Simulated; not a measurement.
# GaBH (doublet): PBE, BLYP, r2SCAN, B97M-V, PBE0, B3LYP, wB97M-V over vertical spin and charge gaps, def2-QZVPP

Aim: run GaBH (doublet) with these functionals over vertical spin and charge gaps, and hold them against the top wave-function level at the same points.

Method: def2-QZVPP, all electrons in the functionals; program: unnamed code, Gaussian basis.

To be run: PBE, BLYP, r2SCAN, B97M-V, PBE0, B3LYP, wB97M-V, at charge 0, doublet; charge 0, quartet; charge 1, singlet; charge 1, triplet.

8 further runs of the same task are left out: 8 set aside as unsound or not needed.

## Step 1: The geometry

The geometry is a PBE0/def2-TZVP stationary point (not a proven minimum). No spin-orbit coupling is included. The filled d shell of Ga may be among the frozen orbitals whatever the setting's name suggests; the logs give the count.

3 atoms, charge 0, spin multiplicity 2.

Atoms are counted from 1 here; the program's logs count them from 0.

Bond lengths: B1–Ga2 2.036 Å, Ga2–H3 1.579 Å. Angles: B1–Ga2–H3 144.4°.

No dispersion term is added; B97M-V, wB97M-V hold VV10 nonlocal correlation. B3LYP takes the VWN-RPA correlation.

The geometry shown and the zero of energy belong to the point charge 0, doublet. The yardstick, RCCSD(T), and other wave-function levels (R restricted, U unrestricted, valence and pair active spaces) come from earlier runs.

## Step 2: PBE, charge 0, doublet

in.yaml

```yaml
crystal:
  periodic: [false, false, false]
  atoms:
    - {symbol: B, position_ang: [0.000000, 0.116384, 1.778509]}
    - {symbol: Ga, position_ang: [0.000000, -0.029557, -0.252654]}
    - {symbol: H, position_ang: [0.000000, 0.796250, -1.598959]}
basis:
  gaussian: {orbitals: "def2-QZVPP.json"}
magnetization: {spin_polarized: true, initial_magnetization: 1}
hamiltonian: {xc: {name: PBE}}
output: {orbitals: {seedname: orbitals}}
```

Command:

```sh
$ dft run in.yaml --threads 1 --pin off --events-out ev --progress --plain --max-ram 2393MiB
```

Standard output, cut to the lines that bear on the results:

```text
Functional definition: PBE
  name "PBE"
  cite "Perdew, Burke & Ernzerhof, Phys. Rev. Lett. 77, 3865 (1996) doi:10.1103/PhysRevLett.77.3865"
  parent pbe
[...]
768 factors; their error is unknown
[...]
mean field -53057.72321832 eV, -1949.8353644566 hartree, gradient 7.4e-6 eV, S^2 1.232599; 13 other end points of the search recorded, 0 dependent functions left out
reference -53057.72326026 eV, -1949.8353659980 hartree; 19, 18 occupied and 157, 158 virtual orbitals, 768 factors
Total energy: -53057.72326026 eV, -1949.8353659980 hartree
```

Wall time 25 s (1 thread of Intel Xeon 6975P-C, shared host); peak memory 0.4 GiB.

From the report: ⟨S²⟩ of the determinant 1.233 (pure doublet: 0.75).

## Step 3: PBE, charge 0, quartet

in.yaml: that of step 2 with these lines changed.

```diff
@@ -8,3 +8,3 @@
   gaussian: {orbitals: "def2-QZVPP.json"}
-magnetization: {spin_polarized: true, initial_magnetization: 1}
+magnetization: {spin_polarized: true, initial_magnetization: 3}
 hamiltonian: {xc: {name: PBE}}
```

Same command.

Standard output, cut to the lines that bear on the results:

```text
Functional definition: PBE
  name "PBE"
  cite "Perdew, Burke & Ernzerhof, Phys. Rev. Lett. 77, 3865 (1996) doi:10.1103/PhysRevLett.77.3865"
  parent pbe
[...]
768 factors; their error is unknown
[...]
mean field -53057.63695497 eV, -1949.8321943373 hartree, gradient 8.2e-5 eV, S^2 3.752843; 0 other end points of the search recorded, 0 dependent functions left out
reference -53057.63700141 eV, -1949.8321960439 hartree; 20, 17 occupied and 156, 159 virtual orbitals, 768 factors
Total energy: -53057.63700141 eV, -1949.8321960439 hartree
```

It took 2.2 s on 1 thread of Intel Xeon 6975P-C, shared host.

From the report: ⟨S²⟩ of the determinant 3.753 (pure quartet: 3.75).

From charge 0, doublet: +2.0 kcal/mol.

## Step 4: PBE, charge 1, singlet

in.yaml: that of step 3 with these lines changed.

```diff
@@ -8,3 +8,4 @@
   gaussian: {orbitals: "def2-QZVPP.json"}
-magnetization: {spin_polarized: true, initial_magnetization: 3}
+total_charge: 1
+magnetization: {spin_polarized: true, initial_magnetization: 0}
 hamiltonian: {xc: {name: PBE}}
```

Same command.

Standard output, cut to the lines that bear on the results:

```text
Functional definition: PBE
  name "PBE"
  cite "Perdew, Burke & Ernzerhof, Phys. Rev. Lett. 77, 3865 (1996) doi:10.1103/PhysRevLett.77.3865"
  parent pbe
[...]
768 factors; their error is unknown
[...]
mean field -53049.86906389 eV, -1949.5467296051 hartree, gradient 8.9e-6 eV, S^2 0.603818; 11 other end points of the search recorded, 0 dependent functions left out
reference -53049.86910872 eV, -1949.5467312526 hartree; 18, 18 occupied and 158, 158 virtual orbitals, 768 factors
Total energy: -53049.86910872 eV, -1949.5467312526 hartree
```

Wall time 20 s (1 thread of Intel Xeon 6975P-C, shared host); peak memory 0.4 GiB.

From the report: ⟨S²⟩ of the determinant 0.604 (pure singlet: 0.00). The determinant is far from a pure spin state, so its energy mixes those of several spin states (harmless only where they are near-degenerate, as at dissociation).

From charge 0, doublet: +181.1 kcal/mol.

## Step 5: PBE, charge 1, triplet

in.yaml: that of step 4 with these lines changed.

```diff
@@ -9,3 +9,3 @@
 total_charge: 1
-magnetization: {spin_polarized: true, initial_magnetization: 0}
+magnetization: {spin_polarized: true, initial_magnetization: 2}
 hamiltonian: {xc: {name: PBE}}
```

Launched as before.

Standard output, cut to the lines that bear on the results:

```text
Functional definition: PBE
  name "PBE"
  cite "Perdew, Burke & Ernzerhof, Phys. Rev. Lett. 77, 3865 (1996) doi:10.1103/PhysRevLett.77.3865"
  parent pbe
[...]
768 factors; their error is unknown
[...]
mean field -53049.70038000 eV, -1949.5405305868 hartree, gradient 7.2e-6 eV, S^2 2.005666; 4 other end points of the search recorded, 0 dependent functions left out
reference -53049.70042991 eV, -1949.5405324208 hartree; 19, 17 occupied and 157, 159 virtual orbitals, 768 factors
Total energy: -53049.70042991 eV, -1949.5405324208 hartree
```

It took 13 s on 1 thread of Intel Xeon 6975P-C, shared host; peak memory 0.36 GiB.

From the report: ⟨S²⟩ of the determinant 2.006 (pure triplet: 2.00).

From charge 0, doublet: +185.0 kcal/mol.

## Step 6: BLYP, charge 0, doublet

in.yaml: that of step 5 with these lines changed.

```diff
@@ -8,5 +8,3 @@
   gaussian: {orbitals: "def2-QZVPP.json"}
-total_charge: 1
-magnetization: {spin_polarized: true, initial_magnetization: 2}
-hamiltonian: {xc: {name: PBE}}
-output: {orbitals: {seedname: orbitals}}
+magnetization: {spin_polarized: true, initial_magnetization: 1}
+hamiltonian: {xc: {name: BLYP}}
```

The command is unchanged.

Standard output, cut to the lines that bear on the results:

```text
Functional definition: BLYP
  name "BLYP"
  cite "Becke, Phys. Rev. A 38, 3098 (1988) doi:10.1103/PhysRevA.38.3098"
  cite "Lee, Yang & Parr, Phys. Rev. B 37, 785 (1988) doi:10.1103/PhysRevB.37.785"
[...]
768 factors; their error is unknown
[...]
mean field -53068.63696220 eV, -1950.2364371467 hartree, gradient 5.9e-6 eV, S^2 1.077152; 13 other end points of the search recorded, 0 dependent functions left out
reference -53068.63723391 eV, -1950.2364471320 hartree; 19, 18 occupied and 157, 158 virtual orbitals, 768 factors
Total energy: -53068.63723391 eV, -1950.2364471320 hartree
```

Wall time 27 s (1 thread of Intel Xeon 6975P-C, shared host); peak memory 0.4 GiB.

From the report: ⟨S²⟩ of the determinant 1.077 (pure doublet: 0.75).

## Step 7: BLYP, charge 0, quartet

in.yaml: that of step 6 with these lines changed.

```diff
@@ -8,3 +8,3 @@
   gaussian: {orbitals: "def2-QZVPP.json"}
-magnetization: {spin_polarized: true, initial_magnetization: 1}
+magnetization: {spin_polarized: true, initial_magnetization: 3}
 hamiltonian: {xc: {name: BLYP}}
```

The command is unchanged.

Standard output, cut to the lines that bear on the results:

```text
Functional definition: BLYP
  name "BLYP"
  cite "Becke, Phys. Rev. A 38, 3098 (1988) doi:10.1103/PhysRevA.38.3098"
  cite "Lee, Yang & Parr, Phys. Rev. B 37, 785 (1988) doi:10.1103/PhysRevB.37.785"
[...]
768 factors; their error is unknown
[...]
mean field -53068.34294270 eV, -1950.2256321294 hartree, gradient 1.7e-5 eV, S^2 3.752578; 0 other end points of the search recorded, 0 dependent functions left out
reference -53068.34321940 eV, -1950.2256422981 hartree; 20, 17 occupied and 156, 159 virtual orbitals, 768 factors
Total energy: -53068.34321940 eV, -1950.2256422981 hartree
```

It took 2.6 s on 1 thread of Intel Xeon 6975P-C, shared host.

From the report: ⟨S²⟩ of the determinant 3.753 (pure quartet: 3.75).

From charge 0, doublet: +6.8 kcal/mol.

## Step 8: BLYP, charge 1, singlet

in.yaml: that of step 7 with these lines changed.

```diff
@@ -8,3 +8,4 @@
   gaussian: {orbitals: "def2-QZVPP.json"}
-magnetization: {spin_polarized: true, initial_magnetization: 3}
+total_charge: 1
+magnetization: {spin_polarized: true, initial_magnetization: 0}
 hamiltonian: {xc: {name: BLYP}}
```

The command is unchanged.

Standard output, cut to the lines that bear on the results:

```text
Functional definition: BLYP
  name "BLYP"
  cite "Becke, Phys. Rev. A 38, 3098 (1988) doi:10.1103/PhysRevA.38.3098"
  cite "Lee, Yang & Parr, Phys. Rev. B 37, 785 (1988) doi:10.1103/PhysRevB.37.785"
[...]
768 factors; their error is unknown
[...]
mean field -53060.93888490 eV, -1949.9535380239 hartree, gradient 7.7e-6 eV, S^2 0.520758; 9 other end points of the search recorded, 0 dependent functions left out
reference -53060.93917817 eV, -1949.9535488014 hartree; 18, 18 occupied and 158, 158 virtual orbitals, 768 factors
Total energy: -53060.93917817 eV, -1949.9535488014 hartree
```

Wall time 21 s (1 thread of Intel Xeon 6975P-C, shared host); peak memory 0.4 GiB.

From the report: ⟨S²⟩ of the determinant 0.521 (pure singlet: 0.00). The determinant is far from a pure spin state, so its energy mixes those of several spin states (harmless only where they are near-degenerate, as at dissociation).

From charge 0, doublet: +177.5 kcal/mol.

## Step 9: BLYP, charge 1, triplet

in.yaml: that of step 8 with these lines changed.

```diff
@@ -9,3 +9,3 @@
 total_charge: 1
-magnetization: {spin_polarized: true, initial_magnetization: 0}
+magnetization: {spin_polarized: true, initial_magnetization: 2}
 hamiltonian: {xc: {name: BLYP}}
```

Launched as before.

Standard output, cut to the lines that bear on the results:

```text
Functional definition: BLYP
  name "BLYP"
  cite "Becke, Phys. Rev. A 38, 3098 (1988) doi:10.1103/PhysRevA.38.3098"
  cite "Lee, Yang & Parr, Phys. Rev. B 37, 785 (1988) doi:10.1103/PhysRevB.37.785"
[...]
768 factors; their error is unknown
[...]
mean field -53060.65587908 eV, -1949.9431377519 hartree, gradient 3.8e-6 eV, S^2 2.004589; 7 other end points of the search recorded, 0 dependent functions left out
reference -53060.65617583 eV, -1949.9431486571 hartree; 19, 17 occupied and 157, 159 virtual orbitals, 768 factors
Total energy: -53060.65617583 eV, -1949.9431486571 hartree
```

Wall time 22 s (1 thread of Intel Xeon 6975P-C, shared host); peak memory 0.36 GiB.

From the report: ⟨S²⟩ of the determinant 2.005 (pure triplet: 2.00).

From charge 0, doublet: +184.0 kcal/mol.

## Step 10: r2SCAN, charge 0, doublet

in.yaml: that of step 9 with these lines changed.

```diff
@@ -8,4 +8,3 @@
   gaussian: {orbitals: "def2-QZVPP.json"}
-total_charge: 1
-magnetization: {spin_polarized: true, initial_magnetization: 2}
-hamiltonian: {xc: {name: BLYP}}
+magnetization: {spin_polarized: true, initial_magnetization: 1}
+hamiltonian: {xc: {name: r2SCAN}}
```

Launched as before.

Standard output, cut to the lines that bear on the results:

```text
Functional definition: r2SCAN
  name "r2SCAN"
  cite "Furness, Kaplan, Ning, Perdew & Sun, J. Phys. Chem. Lett. 11, 8208 (2020) doi:10.1021/acs.jpclett.0c02405"
  cite "Furness, Kaplan, Ning, Perdew & Sun, J. Phys. Chem. Lett. 11, 9248 (2020) doi:10.1021/acs.jpclett.0c03077"
  parent r2scan
[...]
768 factors; their error is unknown
[...]
mean field -53066.03262619 eV, -1950.1407295637 hartree, gradient 7.6e-6 eV, S^2 1.455307; 11 other end points of the search recorded, 0 dependent functions left out
reference -53066.03264770 eV, -1950.1407303540 hartree; 19, 18 occupied and 157, 158 virtual orbitals, 768 factors
Total energy: -53066.03264770 eV, -1950.1407303540 hartree
```

Wall time 41 s (1 thread of Intel Xeon 6975P-C, shared host); peak memory 0.43 GiB.

From the report: ⟨S²⟩ of the determinant 1.455 (pure doublet: 0.75). The determinant is far from a pure spin state, so its energy mixes those of several spin states (harmless only where they are near-degenerate, as at dissociation).

## Step 11: r2SCAN, charge 0, quartet

in.yaml: that of step 10 with these lines changed.

```diff
@@ -8,3 +8,3 @@
   gaussian: {orbitals: "def2-QZVPP.json"}
-magnetization: {spin_polarized: true, initial_magnetization: 1}
+magnetization: {spin_polarized: true, initial_magnetization: 3}
 hamiltonian: {xc: {name: r2SCAN}}
```

The command is unchanged.

Standard output, cut to the lines that bear on the results:

```text
Functional definition: r2SCAN
  name "r2SCAN"
  cite "Furness, Kaplan, Ning, Perdew & Sun, J. Phys. Chem. Lett. 11, 8208 (2020) doi:10.1021/acs.jpclett.0c02405"
  cite "Furness, Kaplan, Ning, Perdew & Sun, J. Phys. Chem. Lett. 11, 9248 (2020) doi:10.1021/acs.jpclett.0c03077"
  parent r2scan
[...]
768 factors; their error is unknown
[...]
mean field -53066.02607313 eV, -1950.1404887431 hartree, gradient 6.7e-5 eV, S^2 3.758541; 0 other end points of the search recorded, 0 dependent functions left out
reference -53066.02609467 eV, -1950.1404895347 hartree; 20, 17 occupied and 156, 159 virtual orbitals, 768 factors
Total energy: -53066.02609467 eV, -1950.1404895347 hartree
```

Wall time 4.4 s (1 thread of Intel Xeon 6975P-C, shared host).

From the report: ⟨S²⟩ of the determinant 3.759 (pure quartet: 3.75).

From charge 0, doublet: +0.2 kcal/mol.

## Step 12: r2SCAN, charge 1, singlet

in.yaml: that of step 11 with these lines changed.

```diff
@@ -8,3 +8,4 @@
   gaussian: {orbitals: "def2-QZVPP.json"}
-magnetization: {spin_polarized: true, initial_magnetization: 3}
+total_charge: 1
+magnetization: {spin_polarized: true, initial_magnetization: 0}
 hamiltonian: {xc: {name: r2SCAN}}
```

The command is unchanged.

Standard output, cut to the lines that bear on the results:

```text
Functional definition: r2SCAN
  name "r2SCAN"
  cite "Furness, Kaplan, Ning, Perdew & Sun, J. Phys. Chem. Lett. 11, 8208 (2020) doi:10.1021/acs.jpclett.0c02405"
  cite "Furness, Kaplan, Ning, Perdew & Sun, J. Phys. Chem. Lett. 11, 9248 (2020) doi:10.1021/acs.jpclett.0c03077"
  parent r2scan
[...]
768 factors; their error is unknown
[...]
mean field -53058.07336754 eV, -1949.8482322032 hartree, gradient 5.5e-6 eV, S^2 0.758507; 11 other end points of the search recorded, 0 dependent functions left out
reference -53058.07338447 eV, -1949.8482328255 hartree; 18, 18 occupied and 158, 158 virtual orbitals, 768 factors
Total energy: -53058.07338447 eV, -1949.8482328255 hartree
```

It took 35 s on 1 thread of Intel Xeon 6975P-C, shared host; peak memory 0.42 GiB.

From the report: ⟨S²⟩ of the determinant 0.759 (pure singlet: 0.00). The determinant is far from a pure spin state, so its energy mixes those of several spin states (harmless only where they are near-degenerate, as at dissociation).

From charge 0, doublet: +183.5 kcal/mol.

## Step 13: r2SCAN, charge 1, triplet

in.yaml: that of step 12 with these lines changed.

```diff
@@ -9,3 +9,3 @@
 total_charge: 1
-magnetization: {spin_polarized: true, initial_magnetization: 0}
+magnetization: {spin_polarized: true, initial_magnetization: 2}
 hamiltonian: {xc: {name: r2SCAN}}
```

The command is unchanged.

Standard output, cut to the lines that bear on the results:

```text
Functional definition: r2SCAN
  name "r2SCAN"
  cite "Furness, Kaplan, Ning, Perdew & Sun, J. Phys. Chem. Lett. 11, 8208 (2020) doi:10.1021/acs.jpclett.0c02405"
  cite "Furness, Kaplan, Ning, Perdew & Sun, J. Phys. Chem. Lett. 11, 9248 (2020) doi:10.1021/acs.jpclett.0c03077"
  parent r2scan
[...]
768 factors; their error is unknown
[...]
mean field -53058.02374383 eV, -1949.8464085655 hartree, gradient 1.4e-6 eV, S^2 2.009848; 7 other end points of the search recorded, 0 dependent functions left out
reference -53058.02376181 eV, -1949.8464092262 hartree; 19, 17 occupied and 157, 159 virtual orbitals, 768 factors
Total energy: -53058.02376181 eV, -1949.8464092262 hartree
```

Run time: 56 s. Hardware: 1 thread of Intel Xeon 6975P-C, shared host; peak memory 0.4 GiB.

From the report: ⟨S²⟩ of the determinant 2.010 (pure triplet: 2.00).

From charge 0, doublet: +184.7 kcal/mol.

## Step 14: B97M-V, charge 0, doublet

in.yaml: that of step 13 with these lines changed.

```diff
@@ -8,4 +8,3 @@
   gaussian: {orbitals: "def2-QZVPP.json"}
-total_charge: 1
-magnetization: {spin_polarized: true, initial_magnetization: 2}
-hamiltonian: {xc: {name: r2SCAN}}
+magnetization: {spin_polarized: true, initial_magnetization: 1}
+hamiltonian: {xc: {name: B97M-V}}
```

Same command.

Standard output, cut to the lines that bear on the results:

```text
Functional definition: B97M-V
  name "B97M-V"
  cite "Mardirossian & Head-Gordon, J. Chem. Phys. 142, 074111 (2015) doi:10.1063/1.4907719"
  cite "Becke, J. Chem. Phys. 107, 8554 (1997) doi:10.1063/1.475007"
  cite "Vydrov & Van Voorhis, J. Chem. Phys. 133, 244103 (2010) doi:10.1063/1.3521275"
  # Of w^i u^j: cxij and so on, Table III.
[...]
  gx(w, u) = cx00 + cx01*u + cx02*u^2 + (cx10 + cx11*u)*w
[...]
  gos(w, u) = cos00 + cos01*u + cos03*u^3 + cos10*w + cos32*w^3*u^2
[...]
      + integral(e_c_pw_mod_opposite_spin*gos(b97_w_opposite, b97_u_opposite)) + vv10(b, c)
768 factors; their error is unknown
[...]
mean field -53056.96909813 eV, -1949.8076510508 hartree, gradient 9.4e-6 eV, S^2 1.101966; 13 other end points of the search recorded, 0 dependent functions left out
reference -53056.96915884 eV, -1949.8076532820 hartree; 19, 18 occupied and 157, 158 virtual orbitals, 768 factors
Total energy: -53056.96915884 eV, -1949.8076532820 hartree
```

Wall time 74 s (1 thread of Intel Xeon 6975P-C, shared host); peak memory 0.52 GiB.

From the report: ⟨S²⟩ of the determinant 1.102 (pure doublet: 0.75).

## Step 15: B97M-V, charge 0, quartet

in.yaml: that of step 14 with these lines changed.

```diff
@@ -8,3 +8,3 @@
   gaussian: {orbitals: "def2-QZVPP.json"}
-magnetization: {spin_polarized: true, initial_magnetization: 1}
+magnetization: {spin_polarized: true, initial_magnetization: 3}
 hamiltonian: {xc: {name: B97M-V}}
```

The command is unchanged.

Standard output, cut to the lines that bear on the results:

```text
Functional definition: B97M-V
  name "B97M-V"
  cite "Mardirossian & Head-Gordon, J. Chem. Phys. 142, 074111 (2015) doi:10.1063/1.4907719"
  cite "Becke, J. Chem. Phys. 107, 8554 (1997) doi:10.1063/1.475007"
  cite "Vydrov & Van Voorhis, J. Chem. Phys. 133, 244103 (2010) doi:10.1063/1.3521275"
  # Of w^i u^j: cxij and so on, Table III.
[...]
  gx(w, u) = cx00 + cx01*u + cx02*u^2 + (cx10 + cx11*u)*w
[...]
  gos(w, u) = cos00 + cos01*u + cos03*u^3 + cos10*w + cos32*w^3*u^2
[...]
      + integral(e_c_pw_mod_opposite_spin*gos(b97_w_opposite, b97_u_opposite)) + vv10(b, c)
768 factors; their error is unknown
[...]
mean field -53056.86307996 eV, -1949.8037549552 hartree, gradient 4.2e-5 eV, S^2 3.753894; 0 other end points of the search recorded, 0 dependent functions left out
reference -53056.86314503 eV, -1949.8037573465 hartree; 20, 17 occupied and 156, 159 virtual orbitals, 768 factors
Total energy: -53056.86314503 eV, -1949.8037573465 hartree
```

Wall time 6.5 s (1 thread of Intel Xeon 6975P-C, shared host); peak memory 0.29 GiB.

From the report: ⟨S²⟩ of the determinant 3.754 (pure quartet: 3.75).

From charge 0, doublet: +2.4 kcal/mol.

## Step 16: B97M-V, charge 1, singlet

in.yaml: that of step 15 with these lines changed.

```diff
@@ -8,3 +8,4 @@
   gaussian: {orbitals: "def2-QZVPP.json"}
-magnetization: {spin_polarized: true, initial_magnetization: 3}
+total_charge: 1
+magnetization: {spin_polarized: true, initial_magnetization: 0}
 hamiltonian: {xc: {name: B97M-V}}
```

The command is unchanged.

Standard output, cut to the lines that bear on the results:

```text
Functional definition: B97M-V
  name "B97M-V"
  cite "Mardirossian & Head-Gordon, J. Chem. Phys. 142, 074111 (2015) doi:10.1063/1.4907719"
  cite "Becke, J. Chem. Phys. 107, 8554 (1997) doi:10.1063/1.475007"
  cite "Vydrov & Van Voorhis, J. Chem. Phys. 133, 244103 (2010) doi:10.1063/1.3521275"
  # Of w^i u^j: cxij and so on, Table III.
[...]
  gx(w, u) = cx00 + cx01*u + cx02*u^2 + (cx10 + cx11*u)*w
[...]
  gos(w, u) = cos00 + cos01*u + cos03*u^3 + cos10*w + cos32*w^3*u^2
[...]
      + integral(e_c_pw_mod_opposite_spin*gos(b97_w_opposite, b97_u_opposite)) + vv10(b, c)
768 factors; their error is unknown
[...]
mean field -53049.14463881 eV, -1949.5201074747 hartree, gradient 3.1e-6 eV, S^2 0.446172; 11 other end points of the search recorded, 0 dependent functions left out
reference -53049.14470399 eV, -1949.5201098700 hartree; 18, 18 occupied and 158, 158 virtual orbitals, 768 factors
Total energy: -53049.14470399 eV, -1949.5201098700 hartree
```

Wall time 66 s (1 thread of Intel Xeon 6975P-C, shared host); peak memory 0.52 GiB.

From the report: ⟨S²⟩ of the determinant 0.446 (pure singlet: 0.00).

From charge 0, doublet: +180.4 kcal/mol.

## Step 17: B97M-V, charge 1, triplet

in.yaml: that of step 16 with these lines changed.

```diff
@@ -9,3 +9,3 @@
 total_charge: 1
-magnetization: {spin_polarized: true, initial_magnetization: 0}
+magnetization: {spin_polarized: true, initial_magnetization: 2}
 hamiltonian: {xc: {name: B97M-V}}
```

Launched as before.

Standard output, cut to the lines that bear on the results:

```text
Functional definition: B97M-V
  name "B97M-V"
  cite "Mardirossian & Head-Gordon, J. Chem. Phys. 142, 074111 (2015) doi:10.1063/1.4907719"
  cite "Becke, J. Chem. Phys. 107, 8554 (1997) doi:10.1063/1.475007"
  cite "Vydrov & Van Voorhis, J. Chem. Phys. 133, 244103 (2010) doi:10.1063/1.3521275"
  # Of w^i u^j: cxij and so on, Table III.
[...]
  gx(w, u) = cx00 + cx01*u + cx02*u^2 + (cx10 + cx11*u)*w
[...]
  gos(w, u) = cos00 + cos01*u + cos03*u^3 + cos10*w + cos32*w^3*u^2
[...]
      + integral(e_c_pw_mod_opposite_spin*gos(b97_w_opposite, b97_u_opposite)) + vv10(b, c)
768 factors; their error is unknown
[...]
mean field -53048.99724233 eV, -1949.5146907538 hartree, gradient 5.0e-6 eV, S^2 2.004304; 4 other end points of the search recorded, 0 dependent functions left out
reference -53048.99731398 eV, -1949.5146933869 hartree; 19, 17 occupied and 157, 159 virtual orbitals, 768 factors
Total energy: -53048.99731398 eV, -1949.5146933869 hartree
```

It took 34 s on 1 thread of Intel Xeon 6975P-C, shared host; peak memory 0.46 GiB.

From the report: ⟨S²⟩ of the determinant 2.004 (pure triplet: 2.00).

From charge 0, doublet: +183.8 kcal/mol.

(Part 1 of 2 ends here.)
